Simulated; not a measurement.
# RuCl2: what a guessed cell relaxes into, part 4 of 4

Where does this trial cell of RuCl2 go when cell and atoms are let free?

DFT PBE, scalar-relativistic, plane waves, PAW. The steps go on from the part before.

## 5. Changed: xc lda, mixing.algorithm broyden, mixing.beta 0.1

input.yaml

```yaml
crystal:
  lattice:
    - [0.0, 4.0117678304, 4.0117678304]
    - [4.0117678304, 0.0, 4.0117678304]
    - [4.0117678304, 4.0117678304, 0.0]
  atoms:
    - { symbol: Ru, position: [0.75, 0.75, 0.75], spin: 3.22 }
    - { symbol: Ru, position: [0.5, 0.5, 0.5], spin: 3.22 }
    - { symbol: Cl, position: [0.125, 0.125, 0.125] }
    - { symbol: Cl, position: [0.625, 0.125, 0.125] }
    - { symbol: Cl, position: [0.125, 0.625, 0.125] }
    - { symbol: Cl, position: [0.125, 0.125, 0.625] }
basis:
  ecutwfc: 420
kpoints:
  mp_grid: { grid: [8, 8, 8] }
hamiltonian:
  xc: lda
scf:
  occupations: { method: gaussian, width: 0.1 }
  mixing: { algorithm: broyden, beta: 0.1 }
output:
  forces: true
  eigenvalues: true
  stress: true
magnetization:
  spin_polarized: true
```

Started as:

```bash
$ dft run input.yaml --threads 1 --pin off --max-ram 2560MiB --backend cpu --events-out ev --progress --plain --runs-dir out
```

Log:

```text
Warning: RAYON_NUM_THREADS=1 ignored (pool sized by the plan → 1); use --threads N
Engine: dft, x86_64-unknown-linux-gnu
Pseudopotentials: kind: paw
Pseudopotential: Ru, paw, valence charge 16, recommended cutoff 420 eV (normal), Ru.paw
Pseudopotential: Cl, paw, valence charge 7, recommended cutoff 420 eV (normal), Cl.paw
Functional definition: SPW92
  exchange = slater_x
  correlation = pw_c
Crystal: 6 atoms, lattice volume = 129.133 Å³
Basis set: ecut = 420 eV, 2565 PW (Γ)
Bands: 40, of which v1, the nominal top of the filled ones, is band 30 counted from 1 (29 counted from 0)
Symmetry: 48 space group operations
Space group: Fd-3m (ITA 227), of the structure as read, at distance tolerance 5.1e-5 Å
Magnetic group: BNS 227.128 (UNI 1630), of the structure as read, at distance tolerance 5.1e-5 Å
k-points: 29 of 512
Non-local potential: Ru, projectors of the file, l = 0: 3, l = 1: 2, l = 2: 2, l = 3: 1
Non-local potential: Cl, projectors of the file, l = 0: 2, l = 1: 2, l = 2: 2
PAW form: soft (Blöchl's): semilocal exchange-correlation on the pseudo side does not see the compensation charge
PAW frozen core: Ru, regenerated for the run's functional, and the local potential with it (the file was generated under x = pbe(κ = 0.804, μ = 0.2195149727645171), c = pbe(β = 0.06672455060314922))
PAW frozen core: Cl, regenerated for the run's functional, and the local potential with it (the file was generated under x = pbe(κ = 0.804, μ = 0.2195149727645171), c = pbe(β = 0.06672455060314922))
PAW one-centre angular grid: Ru, 590 points (default); XC on 64 Gauss nodes
PAW one-centre angular grid: Cl, 110 points (default); XC on 64 Gauss nodes
Initial density: superposition of atomic densities (chi_scale 0.1, normalization cell, long waves kept (reshape's long-wave potential 0.02 eV rms))
Starting moments: Σ|m| = 6.44 μB on 2 of 6 sites
Initial wavefunctions: pseudopotential atomic-orbital guess
Functional: x = slater, c = lda
SCF iter   1: F=—  HF=-15682.096746 eV  |F-HF|=—  |Δ(HF+E_count)|=         —  Δρ=1.78e-2 (↑1.38e-2 ↓1.78e-2)  dr2=1.86e0  dr2_m=8.54e-2  M=5.351 μB ∫|m|=5.636 μB  β_m=0.40  ethr=3.10e-3  ⟨swp⟩=7.1  Hψ=8536  notcnv=0
Mixer restart at iter 1: flushing history
preconditioner: auto → Kerker (q_TF=auto, 2.401 Å⁻¹)  [metal: Δε(μ)=0.003 eV  Ē_g=7.537 eV  σ=0.100 eV  W_gap=0.02  n_scr=26 (ndim 8)  ℏωp=21.7 eV  f_vac=0.000  D(μ)=13.06/eV (n_scr^D=168)]
spin=Collinear: Kerker preconditioning applied to the charge; magnetization (m = ρ↑ − ρ↓) channel mixes plain (no charge-response kernel on spin).
SCF iter   2: F=—  HF=-15682.086694 eV  |F-HF|=—  |Δ(HF+E_count)|=   1.01e-2  Δρ=1.39e-2 (↑1.17e-2 ↓1.39e-2)  dr2=1.24e0  dr2_m=4.14e-2  M=5.329 μB ∫|m|=5.730 μB  β_m=0.40  ethr=3.10e-3  ⟨swp⟩=1.0  Hψ=2784  notcnv=0  κ⁻¹=1.0e0(r=1)
SCF iter   3: F=—  HF=-15681.934971 eV  |F-HF|=—  |Δ(HF+E_count)|=   1.52e-1  Δρ=9.80e-3 (↑8.67e-3 ↓9.80e-3)  dr2=1.31e-1  dr2_m=4.73e-2  M=5.305 μB ∫|m|=6.240 μB  β_m=0.40  ethr=2.06e-3  ⟨swp⟩=2.0  Hψ=2646  notcnv=0  defer=138  κ⁻¹=7.6e-4(r=2)
SCF iter   4: F=—  HF=-15681.972085 eV  |F-HF|=—  |Δ(HF+E_count)|=   3.71e-2  Δρ=6.26e-3 (↑4.93e-3 ↓6.26e-3)  dr2=8.95e-2  dr2_m=6.71e-3  M=5.363 μB ∫|m|=6.493 μB  β_m=0.40  ethr=2.19e-4  ⟨swp⟩=1.7  Hψ=3420  notcnv=0  defer=136  κ⁻¹=4.3e-5(r=3)
SCF iter   5: F=—  HF=-15681.972864 eV  |F-HF|=—  |Δ(HF+E_count)|=   7.79e-4  Δρ=6.21e-3 (↑4.89e-3 ↓6.21e-3)  dr2=8.79e-2  dr2_m=6.60e-3  M=5.360 μB ∫|m|=6.495 μB  β_m=0.40  ethr=1.49e-4  ⟨swp⟩=1.0  Hψ=2320  notcnv=0  defer=136  κ⁻¹=7.9e-6(r=4)
SCF iter   6: F=—  HF=-15682.040251 eV  |F-HF|=—  |Δ(HF+E_count)|=         —  Δρ=4.50e-3 (↑4.50e-3 ↓3.14e-3)  dr2=3.19e-2  dr2_m=8.49e-3  M=4.909 μB ∫|m|=6.786 μB  β_m=0.40  ethr=1.46e-4  ⟨swp⟩=1.5  Hψ=2677  notcnv=0  defer=145
Mixer restart at iter 6: flushing history
SCF iter   7: F=—  HF=-15682.036578 eV  |F-HF|=—  |Δ(HF+E_count)|=   3.67e-3  Δρ=3.68e-3 (↑3.68e-3 ↓2.63e-3)  dr2=2.76e-2  dr2_m=4.23e-3  M=4.886 μB ∫|m|=6.809 μB  β_m=0.40  ethr=5.32e-5  ⟨swp⟩=1.0  Hψ=2328  notcnv=0  defer=145  κ⁻¹=1.0e0(r=1)
SCF iter   8: F=—  HF=-15682.005970 eV  |F-HF|=—  |Δ(HF+E_count)|=   3.06e-2  Δρ=2.25e-3 (↑1.72e-3 ↓2.25e-3)  dr2=1.19e-2  dr2_m=1.91e-3  M=4.839 μB ∫|m|=6.867 μB  β_m=0.40  ethr=4.60e-5  ⟨swp⟩=1.6  Hψ=2714  notcnv=0  defer=145  κ⁻¹=1.2e-3(r=2)
SCF iter   9: F=—  HF=-15681.995784 eV  |F-HF|=—  |Δ(HF+E_count)|=   1.02e-2  Δρ=1.41e-3 (↑1.41e-3 ↓1.33e-3)  dr2=5.08e-3  dr2_m=1.17e-3  M=5.004 μB ∫|m|=6.749 μB  β_m=0.40  ethr=1.98e-5  ⟨swp⟩=1.4  Hψ=2693  notcnv=0  defer=147  κ⁻¹=3.4e-4(r=3)
SCF iter  10: F=—  HF=-15681.999806 eV  |F-HF|=—  |Δ(HF+E_count)|=   4.02e-3  Δρ=1.40e-3 (↑1.40e-3 ↓1.19e-3)  dr2=2.82e-3  dr2_m=1.42e-3  M=5.157 μB ∫|m|=6.629 μB  β_m=0.40  ethr=8.47e-6  ⟨swp⟩=1.5  Hψ=2792  notcnv=0  defer=147  κ⁻¹=2.8e-4(r=4)
SCF iter  11: F=—  HF=-15682.077865 eV  |F-HF|=—  |Δ(HF+E_count)|=   7.81e-2  Δρ=5.85e-3 (↑5.85e-3 ↓5.80e-3)  dr2=1.28e-3  dr2_m=3.97e-2  M=6.188 μB ∫|m|=6.284 μB  β_m=0.40  ethr=4.70e-6  ⟨swp⟩=2.0  Hψ=3665  notcnv=0  defer=147  κ⁻¹=6.3e-4(r=4)
SCF iter  12: F=—  HF=-15682.021655 eV  |F-HF|=—  |Δ(HF+E_count)|=   5.62e-2  Δρ=2.85e-3 (↑2.85e-3 ↓2.75e-3)  dr2=5.93e-4  dr2_m=9.12e-3  M=5.965 μB ∫|m|=6.258 μB  β_m=0.40  ethr=2.13e-6  ⟨swp⟩=1.6  Hψ=3204  notcnv=0  defer=146
Mixer restart at iter 12: flushing history
SCF iter  13: F=—  HF=-15682.038201 eV  |F-HF|=—  |Δ(HF+E_count)|=   1.65e-2  Δρ=4.10e-3 (↑4.10e-3 ↓3.98e-3)  dr2=6.44e-4  dr2_m=1.92e-2  M=6.210 μB ∫|m|=6.284 μB  β_m=0.40  ethr=9.89e-7  ⟨swp⟩=2.0  Hψ=3464  notcnv=0  defer=146
SCF iter  14: F=—  HF=-15682.047090 eV  |F-HF|=—  |Δ(HF+E_count)|=   8.89e-3  Δρ=4.82e-3 (↑4.82e-3 ↓4.65e-3)  dr2=6.80e-4  dr2_m=2.64e-2  M=6.398 μB ∫|m|=6.399 μB  β_m=0.40  ethr=9.89e-7  ⟨swp⟩=2.0  Hψ=3565  notcnv=0  defer=146  κ⁻¹=1.0e0(r=1)
SCF iter  15: F=—  HF=-15682.083159 eV  |F-HF|=—  |Δ(HF+E_count)|=   3.61e-2  Δρ=6.99e-3 (↑6.99e-3 ↓6.73e-3)  dr2=1.04e-3  dr2_m=5.56e-2  M=6.852 μB ∫|m|=6.853 μB  β_m=0.40  ethr=9.89e-7  ⟨swp⟩=2.0  Hψ=3615  notcnv=0  defer=146  κ⁻¹=6.2e-2(r=2)
SCF iter  16: F=—  HF=-15681.964053 eV  |F-HF|=—  |Δ(HF+E_count)|=   1.19e-1  Δρ=4.39e-3 (↑4.39e-3 ↓4.21e-3)  dr2=4.45e-4  dr2_m=2.17e-2  M=6.073 μB ∫|m|=6.220 μB  β_m=0.40  ethr=9.89e-7  ⟨swp⟩=3.4  Hψ=5247  notcnv=0  defer=146
Mixer restart at iter 16: flushing history
SCF iter  17: F=—  HF=-15682.006098 eV  |F-HF|=—  |Δ(HF+E_count)|=   4.20e-2  Δρ=7.51e-3 (↑7.51e-3 ↓7.21e-3)  dr2=1.01e-3  dr2_m=6.38e-2  M=5.568 μB ∫|m|=6.323 μB  β_m=0.40  ethr=7.41e-7  ⟨swp⟩=2.0  Hψ=3609  notcnv=0  defer=146
SCF iter  18: F=—  HF=-15682.076405 eV  |F-HF|=—  |Δ(HF+E_count)|=   7.03e-2  Δρ=9.45e-3 (↑9.45e-3 ↓8.98e-3)  dr2=2.12e-3  dr2_m=1.00e-1  M=5.191 μB ∫|m|=6.531 μB  β_m=0.40  ethr=7.41e-7  ⟨swp⟩=2.3  Hψ=3895  notcnv=0  defer=146  κ⁻¹=1.0e0(r=1)
SCF iter  19: F=—  HF=-15682.109430 eV  |F-HF|=—  |Δ(HF+E_count)|=   3.30e-2  Δρ=8.24e-3 (↑8.24e-3 ↓7.82e-3)  dr2=2.02e-3  dr2_m=7.55e-2  M=5.010 μB ∫|m|=6.700 μB  β_m=0.40  ethr=7.41e-7  ⟨swp⟩=2.5  Hψ=4456  notcnv=0  defer=146
Mixer restart at iter 19: flushing history
SCF iter  20: F=—  HF=-15682.132762 eV  |F-HF|=—  |Δ(HF+E_count)|=   2.33e-2  Δρ=6.46e-3 (↑6.46e-3 ↓5.99e-3)  dr2=2.47e-3  dr2_m=4.48e-2  M=4.895 μB ∫|m|=6.817 μB  β_m=0.40  ethr=7.41e-7  ⟨swp⟩=2.0  Hψ=3652  notcnv=0  defer=146  κ⁻¹=1.0e0(r=1)
SCF iter  21: F=—  HF=-15682.083601 eV  |F-HF|=—  |Δ(HF+E_count)|=   4.92e-2  Δρ=2.17e-3 (↑1.26e-3 ↓2.17e-3)  dr2=7.97e-3  dr2_m=1.94e-3  M=4.652 μB ∫|m|=7.067 μB  β_m=0.40  ethr=7.41e-7  ⟨swp⟩=3.1  Hψ=4946  notcnv=0  defer=142  κ⁻¹=1.7e-3(r=2)
SCF iter  22: F=—  HF=-15682.082845 eV  |F-HF|=—  |Δ(HF+E_count)|=   7.56e-4  Δρ=2.03e-3 (↑1.19e-3 ↓2.03e-3)  dr2=7.46e-3  dr2_m=1.56e-3  M=4.661 μB ∫|m|=7.060 μB  β_m=0.40  ethr=7.41e-7  ⟨swp⟩=1.0  Hψ=2584  notcnv=0  defer=142  κ⁻¹=5.1e-5(r=3)
SCF iter  23: F=—  HF=-15682.011591 eV  |F-HF|=—  |Δ(HF+E_count)|=   7.13e-2  Δρ=5.36e-4 (↑5.36e-4 ↓2.22e-4)  dr2=2.79e-4  dr2_m=1.09e-4  M=4.902 μB ∫|m|=6.836 μB  β_m=0.40  ethr=7.41e-7  ⟨swp⟩=2.8  Hψ=4361  notcnv=0  defer=142  κ⁻¹=4.6e-7(r=4)
SCF iter  24: F=—  HF=-15681.997685 eV  |F-HF|=—  |Δ(HF+E_count)|=   1.39e-2  Δρ=9.61e-4 (↑9.61e-4 ↓9.09e-4)  dr2=1.05e-4  dr2_m=1.02e-3  M=4.934 μB ∫|m|=6.804 μB  β_m=0.40  ethr=4.65e-7  ⟨swp⟩=2.1  Hψ=3315  notcnv=0  defer=142  κ⁻¹=2.2e-7(r=5)
SCF iter  25: F=—  HF=-15681.999506 eV  |F-HF|=—  |Δ(HF+E_count)|=   1.82e-3  Δρ=1.91e-4 (↑1.47e-4 ↓1.91e-4)  dr2=8.96e-5  dr2_m=2.21e-5  M=4.990 μB ∫|m|=6.745 μB  β_m=0.40  ethr=1.75e-7  ⟨swp⟩=2.5  Hψ=4392  notcnv=0  defer=142  κ⁻¹=1.9e-7(r=6)
SCF iter  26: F=—  HF=-15681.998700 eV  |F-HF|=—  |Δ(HF+E_count)|=   8.06e-4  Δρ=1.52e-4 (↑1.52e-4 ↓1.30e-4)  dr2=4.39e-5  dr2_m=1.99e-5  M=5.041 μB ∫|m|=6.699 μB  β_m=0.40  ethr=1.49e-7  ⟨swp⟩=2.0  Hψ=3599  notcnv=0  defer=142  κ⁻¹=1.8e-7(r=7)
SCF iter  27: F=—  HF=-15681.997091 eV  |F-HF|=—  |Δ(HF+E_count)|=   1.61e-3  Δρ=6.30e-4 (↑6.30e-4 ↓5.91e-4)  dr2=1.46e-5  dr2_m=4.36e-4  M=5.063 μB ∫|m|=6.687 μB  β_m=0.40  ethr=7.31e-8  ⟨swp⟩=2.0  Hψ=3611  notcnv=0  defer=142  κ⁻¹=1.8e-7(r=8)
SCF iter  28: F=—  HF=-15681.997636 eV  |F-HF|=—  |Δ(HF+E_count)|=   5.45e-4  Δρ=2.29e-4 (↑2.29e-4 ↓2.17e-4)  dr2=4.94e-6  dr2_m=5.76e-5  M=5.116 μB ∫|m|=6.644 μB  β_m=0.40  ethr=2.43e-8  ⟨swp⟩=3.1  Hψ=4530  notcnv=0  defer=142  κ⁻¹=1.9e-7(r=8)
SCF iter  29: F=—  HF=-15681.997774 eV  |F-HF|=—  |Δ(HF+E_count)|=   1.38e-4  Δρ=3.08e-4 (↑3.08e-4 ↓2.81e-4)  dr2=8.01e-6  dr2_m=1.00e-4  M=5.115 μB ∫|m|=6.641 μB  β_m=0.40  ethr=8.23e-9  ⟨swp⟩=3.4  Hψ=4995  notcnv=0  defer=142  κ⁻¹=1.9e-6(r=8)
SCF iter  30: F=—  HF=-15681.997642 eV  |F-HF|=—  |Δ(HF+E_count)|=   1.32e-4  Δρ=8.00e-5 (↑8.00e-5 ↓6.80e-5)  dr2=2.33e-6  dr2_m=6.12e-6  M=5.115 μB ∫|m|=6.643 μB  β_m=0.40  ethr=8.23e-9  ⟨swp⟩=2.0  Hψ=3633  notcnv=0  defer=142  κ⁻¹=2.4e-6(r=8)
SCF iter  31: F=—  HF=-15681.997614 eV  |F-HF|=—  |Δ(HF+E_count)|=   2.84e-5  Δρ=7.49e-5 (↑6.09e-5 ↓7.49e-5)  dr2=9.84e-7  dr2_m=5.31e-6  M=5.114 μB ∫|m|=6.644 μB  β_m=0.40  ethr=3.89e-9  ⟨swp⟩=2.0  Hψ=3612  notcnv=0  defer=142  κ⁻¹=1.8e-5(r=8)
SCF iter  32: F=—  HF=-15681.997624 eV  |F-HF|=—  |Δ(HF+E_count)|=   9.92e-6  Δρ=7.10e-5 (↑5.88e-5 ↓7.10e-5)  dr2=5.74e-7  dr2_m=4.87e-6  M=5.120 μB ∫|m|=6.639 μB  β_m=0.40  ethr=1.64e-9  ⟨swp⟩=2.0  Hψ=3586  notcnv=0  defer=142  κ⁻¹=1.2e-5(r=8)
SCF iter  33: F=—  HF=-15681.997621 eV  |F-HF|=—  |Δ(HF+E_count)|=   2.18e-6  Δρ=3.50e-5 (↑3.50e-5 ↓2.43e-5)  dr2=1.00e-6  dr2_m=9.23e-7  M=5.121 μB ∫|m|=6.638 μB  β_m=0.40  ethr=9.57e-10  ⟨swp⟩=2.0  Hψ=3634  notcnv=0  defer=142  κ⁻¹=2.5e-6(r=8)
SCF iter  34: F=—  HF=-15681.997621 eV  |F-HF|=—  |Δ(HF+E_count)|=   5.63e-7  Δρ=1.13e-5 (↑1.13e-5 ↓6.89e-6)  dr2=1.08e-7  dr2_m=8.02e-8  M=5.125 μB ∫|m|=6.635 μB  β_m=0.40  ethr=9.57e-10  ⟨swp⟩=1.9  Hψ=3157  notcnv=0  defer=142  κ⁻¹=1.2e-6(r=8)
SCF iter  35: F=—  HF=-15681.997621 eV  |F-HF|=—  |Δ(HF+E_count)|=   7.59e-8  Δρ=1.13e-5 (↑1.13e-5 ↓7.33e-6)  dr2=6.43e-8  dr2_m=9.14e-8  M=5.125 μB ∫|m|=6.635 μB  β_m=0.40  ethr=1.79e-10  ⟨swp⟩=1.0  Hψ=2320  notcnv=0  defer=142  κ⁻¹=1.1e-6(r=8)
SCF iter  36: F=—  HF=-15681.997622 eV  |F-HF|=—  |Δ(HF+E_count)|=   8.41e-7  Δρ=3.20e-6 (↑3.20e-6 ↓2.20e-6)  dr2=2.23e-8  dr2_m=3.38e-9  M=5.125 μB ∫|m|=6.635 μB  β_m=0.40  ethr=1.07e-10  ⟨swp⟩=2.3  Hψ=3491  notcnv=0  defer=142  κ⁻¹=8.1e-7(r=8)
SCF iter  37: F=—  HF=-15681.997621 eV  |F-HF|=—  |Δ(HF+E_count)|=   7.44e-7  Δρ=2.21e-6 (↑2.21e-6 ↓1.85e-6)  dr2=9.08e-9  dr2_m=2.10e-9  M=5.121 μB ∫|m|=6.639 μB  β_m=0.40  ethr=3.72e-11  ⟨swp⟩=3.6  Hψ=5054  notcnv=0  defer=142  κ⁻¹=5.0e-6(r=8)
SCF iter  38: F=-15681.997621 eV  HF=-15681.997621 eV  |F-HF|=6.83e-8  |Δ(HF+E_count)|=   9.77e-9  Δρ=4.76e-6 (↑1.81e-6 ↓4.76e-6)  dr2=8.17e-8  dr2_m=6.49e-9  M=5.121 μB ∫|m|=6.638 μB  ethr=1.51e-11  ⟨swp⟩=6.9  Hψ=8167  notcnv=0
SCF 1 converged in 38 iterations: F = -15681.997621 eV  dr2 = 8.17e-8
at 6 of the mixer's solves, the last at iteration 18, it left a direction of its history that read negative out of its fit and stepped the other way along it
this state was not tested for a lower state beside it, because the mixer in use, unlike msr1, does not test its closes by its own steps (another_mixer; see scf.mixing.algorithm and scf.lower_state_search)
SCF converged after 38 iterations
Magnetization: 5.1213 μB (32.5607 up, 27.4393 down)
Absolute magnetization: 6.6339 μB (∫|ρ↑−ρ↓|, with the PAW one-centre terms)
Spin contamination: 0.9500 ħ² per cell (⟨S²⟩ above its minimum at these occupations)
Per-site moments (μB) at R_I (Å): [(2.8189888440559434, 1.3721326409437904), (2.818988844055943, 1.3721326409437904), (-0.17175196421601222, 1.170158647936527), (-0.17175196421601202, 1.170158647936527), (-0.17175196421601224, 1.170158647936527), (-0.1717519642160124, 1.170158647936527)]
Free energy (F): -15681.997621 eV
Harris-Foulkes:  -15681.997621 eV  (|F-HF|=6.83e-8)
Internal energy: -15681.955060 eV  (E = F + TS)
E sigma→0 (E₀):  -15681.976340 eV
Entropy (-TS):   -0.042561 eV (-7.094 meV/atom)
Fermi energy:    7.259947 eV
--- Per-component energies (eV) ---
  E_band       = -561.666991
  E_kinetic    = 1658.474649
  E_local      = -4883.136821  (includes V_loc(G=0)·N_el)
  E_nonlocal   = 835.568443
  E_hartree    = 1609.380624
  E_xc         = -786.446266
  E_vxc        = -942.290185  (∫ρ·V_xc dr)
  E_paw        = -9188.177624  (= ΣΔE_a)
  E_vpaw       = -449.057036  (= ΣTr[D̂ρ^β])
  E_aug_tail   = -0.000041  (compensation charges beyond the density's cutoff)
  E_ewald      = -4929.523360
  E_core_change = 1.905337  (= ΣΔE_core)
  E_smearing   = -0.042561  (= −TS)
  E_closure    = -0.000000  (closes the sum)
  Σ components = -15681.997621   (vs F -15681.997621, Δ=0.00e0)
--- Forces (eV/Å), atoms counted from 1 ---
  atom   1  Ru    -0.00000000     0.00000000     0.00000000
  atom   2  Ru    -0.00000000    -0.00000000    -0.00000000
  atom   3  Cl     0.00000000     0.00000000     0.00000000
  atom   4  Cl     0.00000000    -0.00000000    -0.00000000
  atom   5  Cl     0.00000000    -0.00000000     0.00000000
  atom   6  Cl    -0.00000000     0.00000000    -0.00000000
  max |Σ_I F_I| component: 1.16e-18 eV/Å
--- Stress (GPa, compression-positive) ---
       -6.973848       0.000000      -0.000000
       -0.000000      -6.973848      -0.000000
       -0.000000      -0.000000      -6.973848
  P = ⅓ Tr σ = -6.9738 GPa (-69.738 kbar)
--- Band table (eV; the first three rows and the last of 58) ---
  k-point 0 ↑: bands = ["-65.7941", "-65.7911", "-35.8802", "-35.8802", "-35.8802", "-35.8632", "-35.8632", "-35.8632", "-8.8686", "-6.6162", "-6.6162", "-6.6162", "0.8752", "2.2559", "2.2559", "2.2559", "2.8115", "2.8115", "5.1963", "5.1963", "5.1963", "5.7401", "5.7401", "5.8135", "6.2120", "6.2120", "6.2601", "6.2601", "6.2601", "6.6956", "6.6956", "6.6956", "7.7766", "7.7766", "7.7766", "10.8489", "10.8489", "10.8489", "11.8083", "16.2936"]
  k-point 1 ↑: bands = ["-65.7940", "-65.7912", "-35.8804", "-35.8804", "-35.8799", "-35.8635", "-35.8630", "-35.8630", "-8.8190", "-6.7124", "-6.6207", "-6.6207", "1.0241", "2.2347", "2.3246", "2.3246", "2.8742", "2.8742", "5.1378", "5.1378", "5.2124", "5.7137", "5.7137", "6.0278", "6.1287", "6.1287", "6.1347", "6.2410", "6.2410", "6.6220", "6.6220", "6.6990", "7.4874", "7.7374", "7.7374", "10.2710", "11.0727", "11.0727", "12.7505", "15.9550"]
  k-point 2 ↑: bands = ["-65.7938", "-65.7914", "-35.8808", "-35.8808", "-35.8794", "-35.8641", "-35.8626", "-35.8626", "-8.6808", "-6.9580", "-6.6316", "-6.6316", "1.3379", "2.3247", "2.4851", "2.4851", "3.0814", "3.0814", "4.9380", "4.9380", "5.1865", "5.6643", "5.6643", "5.8084", "5.9281", "5.9281", "6.1625", "6.1625", "6.3116", "6.4496", "6.4496", "6.7071", "7.1535", "7.6944", "7.6944", "9.7135", "11.6585", "11.6585", "13.9157", "15.1261"]
  k-point 28 ↓: bands = ["-63.9629", "-63.9629", "-33.9764", "-33.9764", "-33.9645", "-33.9645", "-33.9525", "-33.9525", "-8.0869", "-8.0869", "-6.8542", "-6.8542", "2.5762", "2.5762", "2.6746", "2.6746", "4.0691", "4.0691", "4.3131", "4.3131", "5.6079", "5.6079", "6.4344", "6.4344", "6.7111", "6.7111", "7.1122", "7.1122", "7.3421", "7.3421", "7.8319", "7.8319", "7.9326", "7.9326", "10.2544", "10.2544", "12.5612", "12.5612", "14.6691", "14.6691"]
```

Run time: 2.7 min. Hardware: 1 thread of Intel Xeon at 2.50GHz (Skylake/Cascade Lake), shared host; peak memory 0.54 GiB.

```
    run     ending   energy change  pressure (GPa)  gap (eV)  abs. moment (μB)  force (eV/Å)  cycles     time
 step 4  converged               -             0.0      0.00              7.13          0.00       -    4 min
variant  converged  not comparable            -7.0      0.00              6.63          0.00      38  2.7 min
```

After a change of functional the difference of the totals has no physical meaning; the pressure goes from 0.0 to -7.0 GPa and the absolute moment goes from 7.13 to 6.63 μB. At this fixed cell a lower pressure means that this functional prefers a smaller volume than the reference.

## 6. Summary of results

This closing draws on all 4 parts. Changes of volume or cell count from the first structure of part 1.

```
                                                              quantity                                                                      value
                                symmetry at the end (tolerance 0.05 Å)                                                space group Fd-3m (No. 227)
                                                     conventional cell  a = 8.024 Å, b = 8.024 Å, c = 8.024 Å, α = 90.00°, β = 90.00°, γ = 90.00°
                                                                volume                                                              21.52 Å³/atom
energy over the elements (uncorrected; H, N, O, F and Cl as molecules)                                                              +1.53 eV/atom
                                                       gap on the mesh                                                               none (metal)
                                                          total moment                                                               4.91 μB/cell
```

The space group Fd-3m (No. 227) is kept, and the volume per atom shrinks by 14.7 % from the first guess. With a positive formation energy it can't be a ground state. No finished test with a distortion of lower symmetry is shown, so the end may be a saddle point. Other magnetic orders were not searched.
